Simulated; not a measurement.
**TiAlF2: one candidate of a structure search**

Where does this trial cell of TiAlF2 go when cell and atoms are let free?

Program: an electronic-structure code. Level of theory: DFT PBE, scalar-relativistic, plane waves, PAW. These are calculated values, not measurements.

## (1) The structure to begin with

It takes space group P-4m2 (No. 115, tetragonal). The conventional cell has a = 3.452 Å, b = 3.452 Å, c = 4.848 Å, α = 90.00°, β = 90.00°, γ = 90.00°. Ti (site symmetry -4m2) has 4 F at 2.17 Å in its first shell of neighbours. Al (site symmetry -4m2) has 4 F at 2.05 Å in its first shell of neighbours. F (site symmetry 2mm) has 2 Al at 2.05 Å and 2 Ti at 2.17 Å in its first shell of neighbours.

As a file:

```
Ti Al F
1.0
     3.45181    0.00000    0.00000
     0.00000    3.45181    0.00000
     0.00000    0.00000    4.84781
Ti Al F
1 1 2
Cartesian
  1.7259 1.7259 2.4239
  0.0000 0.0000 0.0000
  0.0000 1.7259 1.1008
  1.7259 0.0000 3.7470
```

Recipe of the guess: species swapped into a database cell of ZnSnP2 (P-4m2, No. 115), with Al on the Zn sites, Ti on the Sn sites and F on the P sites. Its size is a rough estimate.

## (2) The guess as it stands, on a coarse mesh

The input, input.yaml:

```yaml
crystal:
  lattice:
    - [3.45181408, 0.0, 0.0]
    - [0.0, 3.45181408, 0.0]
    - [0.0, 0.0, 4.84781185]
  atoms:
    - { symbol: Ti, position: [0.5, 0.5, 0.5], spin: 1.0 }
    - { symbol: Al, position: [0.0, 0.0, 0.0] }
    - { symbol: F, position: [0.0, 0.5, 0.22706439] }
    - { symbol: F, position: [0.5, 0.0, 0.77293561] }
basis:
  ecutwfc: 420
kpoints:
  mp_grid: { grid: [6, 6, 4] }
hamiltonian:
  xc: pbe
scf:
  occupations: { method: gaussian, width: 0.1 }
  lower_state_search: "off"
output:
  forces: true
  stress: true
  eigenvalues: true
  populations: true
magnetization:
  spin_polarized: true
```

Launch:

```bash
$ dft run input.yaml --threads 1 --pin off --max-ram 2560MiB --backend cpu --events-out ev --progress --plain --runs-dir out
```

Log (excerpt; [...] marks lines left out):

```text
Warning: RAYON_NUM_THREADS=1 ignored (pool sized by the plan → 1); use --threads N
[...]
Pseudopotentials: kind: paw
Pseudopotential: Ti, paw, valence charge 12, recommended cutoff 420 eV (normal), Ti.paw
Pseudopotential: Al, paw, valence charge 3, recommended cutoff 420 eV (normal), Al.paw
Pseudopotential: F, paw, valence charge 7, recommended cutoff 420 eV (normal), F.paw
Functional definition: PBE
[...]
Crystal: 4 atoms, lattice volume = 57.762 Å³
Basis set: ecut = 420 eV, 1117 PW (Γ), exchange–correlation on 48×48×72 points (8 copies of the dense FFT grid, shifted against one another)
Bands: 19, of which v1, the nominal top of the filled ones, is band 15 counted from 1 (14 counted from 0)
Symmetry: 8 space group operations
[...]
  atom   3  F      0.00000000     0.00000000    -0.06471824
  atom   4  F      0.00000000     0.00000000     0.06471824
[...]
--- Stress (GPa, compression-positive) ---
        2.462234       0.000000       0.000000
        0.000000       2.462234       0.000000
        0.000000       0.000000       3.310384
  P = ⅓ Tr σ = 2.7450 GPa (27.450 kbar)
--- Band table (eV; the first three rows and the last of 60) ---
  k-point 0 ↑: bands = ["-49.1778", "-25.5441", "-25.4315", "-25.4315", "-18.3425", "-18.0336", "-0.8649", "-0.0544", "-0.0544", "0.3071", "0.3293", "0.3293", "4.4480", "7.7614", "8.2504", "9.2912", "10.2705", "10.2705", "11.1133"]
[...]
--- Löwdin populations: 4 sites ---
  site symbol       q [e]    m [muB]
     0     Ti     11.1920     1.3640
     1     Al      2.6928    -0.0643
     2      F      7.4409     0.0095
     3      F      7.4409     0.0095
  spilling = 0.008049 (of n_electrons = 29.000000)
```

Wall time 6.1 s (1 thread of INTEL XEON PLATINUM 8581C at 2.30GHz (Emerald Rapids), shared host); peak memory 0.43 GiB.

By site:

```
atom  moment in the atom's sphere (μB)  Löwdin electrons
 Ti1                              0.88             11.19
 Al2                             -0.02              2.69
  F3                              0.01              7.44
  F4                              0.01              7.44
```

The Löwdin counts miss 0.23 of the 29 electrons, which the atomic orbitals do not span, so they are no charges.

Read-out: pressure 2.7 GPa, largest force 0.06 eV/Å, gap on this mesh none (metal). The relaxation goes to the converged mesh at once.

(Continued in part 2 of 4.)
